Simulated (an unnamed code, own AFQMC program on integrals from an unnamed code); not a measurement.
# GeNH₂ (doublet): AFQMC on the coupled-cluster ladder at distance Ge1–N2 = 4.700 Å, cc-pVDZ, part 2 of 2

unnamed code, Gaussian basis, and an in-house AFQMC program on its integrals; all values are calculated; cc-pVDZ, frozen cores. Earlier steps stand in the parts before.

## Step 12: CCSDT(Q) on ROHF

File in.yaml:

```yaml
crystal:
  periodic: [false, false, false]
  atoms:
    - {symbol: Ge, position_ang: [0.000000, -0.524904, 2.341124]}
    - {symbol: N, position_ang: [0.000000, 0.160421, -2.308643]}
    - {symbol: H, position_ang: [0.000000, 0.911276, 3.002039]}
    - {symbol: H, position_ang: [0.000000, -0.546792, -3.034520]}
basis:
  gaussian: {orbitals: cc-pVDZ}
magnetization: {spin_polarized: false, initial_magnetization: 1}
correlation: {method: ccsdt_q, electrons: outside_noble_gas}
```

Started as:

```sh
dft run in.yaml --threads 1 --pin off --events-out ev --progress --plain --max-ram 1382MiB
```

The log of the run (excerpt; [...] marks lines left out):

```text
Functional definition: HF
  name "HF"
  cite "Fock, Z. Phys. 61, 126 (1930) doi:10.1007/BF01340294"
  parent pbe
[...]
920 factors; integrals over basis functions are off by at most 1.7e-7 eV
[...]
mean field -57979.79375028 eV, -2130.7181202072 hartree, gradient 2.6e-9 eV, S^2 0.750000; 20 other end points of the search recorded, 0 dependent functions left out
[...]
determinant -57979.79375028 eV, -2130.7181202072 hartree, with singles and doubles -57986.15495197 eV, -2130.9518900573 hartree
determinant -57979.77799934 eV, -2130.7175413707 hartree, with singles and doubles -57986.14625939 eV, -2130.9515706110 hartree
determinant -57979.76005234 eV, -2130.7168818305 hartree, with singles and doubles -57986.12143691 eV, -2130.9506584018 hartree
determinant -57979.74129650 eV, -2130.7161925664 hartree, with singles and doubles -57986.12023858 eV, -2130.9506143637 hartree
[...]
determinant -57977.26507822 eV, -2130.6251932228 hartree, with singles and doubles -57986.30668659 eV, -2130.9574662020 hartree
determinant -57977.26507822 eV, -2130.6251932228 hartree, with singles and doubles -57988.39728736 eV, -2131.0342943632 hartree
unrestricted determinant -57982.83750078 eV, -2130.8299759747 hartree, S^2 1.7745
15 core orbitals not correlated: weight in the atoms' cores, before any rotation towards them, 1.000 or more for the frozen orbitals, at most 0.000 for the correlated occupied ones
reference -57977.26507822 eV, -2130.6251932228 hartree; 6, 5 occupied and 30, 31 virtual orbitals, 920 factors
second order -9.24233538 eV of doubles, -0.09801524 eV of singles
cycle   1  -7.07206447 eV  change    -1.8e0 eV  update   1.6e-1
[...]
cycle  78  -11.22985130 eV  change    2.6e-7 eV  update   2.0e-7
perturbative correction -0.02719879 eV, -0.0009995372 hartree
WARN: these amplitudes may be one of several solutions (largest doubles amplitude 0.74, level shift 10.39 eV)
Total energy: -57988.52212831 eV, -2131.0388821835 hartree
```

Run time: 2.3 min. Hardware: 1 thread of Arm Neoverse V2, shared host; peak memory 0.73 GiB.

From the report: correlation -11.2571 eV; T1 0.212; largest double amplitude 0.74. The report flags that the cluster equations may have other roots.

## Step 13: Phaseless AFQMC, CISD trial on ROHF

It reads the integrals that the CCSD(T) run on this determinant wrote.

Started as:

```sh
afqmc ham --method phaseless --trial cisd --walkers 60 --populations 1 --least-time 40 --time-step 0.005 --steps-per-block 50 --equilibration-blocks 40 --max-blocks 300 --target-error 0.0008 --factor-cut 1e-05 --start spin_pure --seed 9193 --release-times 0.24,0.51,0.99,1.62,2.4 --release-step 0.03 --release-every 4 --taylor-order 6
```

The log of the run:

```text
orbitals 36  electrons 6 5  factors 243 of 553
reference energy -2130.62519158 Eh
CCSD correlation -0.37179611 Eh in 47 cycles, weight of the determinant in the CISD state 0.3883
energy of the start -2130.996987 Eh
 block  time / (1/Eh)  mean weight  energy / Eh
     1     0.250  0.9983  -2130.988909
     2     0.500  0.9997  -2130.988426
     3     0.750  1.0017  -2130.989292
     4     1.000  1.0003  -2130.993362
     5     1.250  1.0005  -2131.000264
     6     1.500  1.0013  -2130.995373
     7     1.750  0.9993  -2131.004613
     8     2.000  1.0021  -2131.000078
     9     2.250  1.0004  -2130.999578
    10     2.500  0.9985  -2130.993250
    17     4.250  0.9997  -2131.024353
    25     6.250  1.0006  -2130.999369
    33     8.250  0.9991  -2131.013420
    41    10.250  1.0001  -2131.017483
    49    12.250  0.9980  -2131.027468
    57    14.250  1.0024  -2131.016623
    65    16.250  1.0022  -2131.029195
    73    18.250  0.9976  -2131.023633
    81    20.250  1.0004  -2131.015807
    89    22.250  0.9992  -2131.018185
    97    24.250  1.0012  -2131.020411
   105    26.250  0.9994  -2131.007827
   113    28.250  0.9985  -2131.023151
   121    30.250  0.9977  -2131.004549
   129    32.250  0.9983  -2131.004955
   137    34.250  1.0010  -2131.002620
   145    36.250  0.9990  -2131.023226
   153    38.250  1.0014  -2130.992768
   161    40.250  0.9979  -2131.041114
   169    42.250  1.0003  -2131.001474
   177    44.250  0.9984  -2131.004707
   185    46.250  0.9993  -2131.075039
   193    48.250  1.0022  -2131.016066
   201    50.250  1.0020  -2131.016515
   209    52.250  1.0009  -2131.030900
   217    54.250  1.0014  -2131.039058
   225    56.250  0.9993  -2131.023122
   233    58.250  1.0013  -2131.008872
   241    60.250  0.9986  -2131.021971
   249    62.250  0.9999  -2131.027186
   257    64.250  0.9997  -2130.986763
   265    66.250  1.0000  -2130.993110
   273    68.250  1.0028  -2131.004674
   281    70.250  0.9989  -2130.970595
   289    72.250  0.9987  -2131.017967
   297    74.250  1.0020  -2131.012953
   305    76.250  1.0000  -2131.023511
   313    78.250  1.0005  -2130.999080
   321    80.250  0.9997  -2131.026084
   329    82.250  0.9996  -2131.013360
   337    84.250  0.9999  -2131.035628
blocks merged  error / Eh  count
     1  0.001141  300
     2  0.001340  150
     4  0.001569  75
     8  0.001697  37
    16  0.001955  18
    32  0.002482  9
released: time / (1/Eh)  energy / Eh  error  mean overlap
  0.24  -2131.019099  0.002608  1.0000
  0.51  -2131.017171  0.003134  0.9883
  0.99  -2131.019938  0.003220  0.9965
  1.62  -2131.018169  0.002985  1.0331
  2.40  -2131.023945  0.003555  1.0267
energy -2131.013974 +/- 0.001955 Eh
```

Energy -57987.8443 ± 0.0532 eV. Caveats: constraint bias not in the error; error above the target; amplitudes from another CCSD root; other roots. The error still grows with block length (0.0462 to 0.0675 eV), so the bar may be too small.

## Step 14: All levels side by side

On the ROHF determinant, counted from CCSDT(Q) (a yardstick, not exact):

| level | energy (eV) | from CCSDT(Q) (meV) | statistical error (meV) |
| --- | --- | --- | --- |
| HF | -57977.2650 | +11257.1 |  |
| MP2 | -57986.6054 | +1916.8 |  |
| CCSD | -57988.3972 | +124.9 |  |
| CCSD(T) | -57988.6142 | -92.1 |  |
| CCSDT(Q) | -57988.5221 | 0.0 |  |
| Phaseless AFQMC, CISD trial, step 0.005, 60 walkers | -57987.8443 | +677.8 | 53.2 |

The functionals' totals stand on their own zeros and serve differences with other points: PBE -58023.566 eV; r2SCAN -58033.023 eV; PBE0 -58025.353 eV; B3LYP -58035.637 eV; wB97M-V -58030.443 eV; B2PLYP -58021.507 eV.

## Step 15: Results

The summary covers parts 1 to 2.

| quantity | value |
| --- | --- |
| CCSD(T) on ROHF from CCSDT(Q) | -92.1 meV |
| Phaseless AFQMC, CISD trial on ROHF from CCSDT(Q) | +677.8 ± 53.2 meV |

**Reading.** On ROHF the phaseless walk with the CISD trial lies +677.8 meV from CCSDT(Q), 13 times its error bar. Error bars are statistical and leave out the constraint, the time step and what remains of the start.
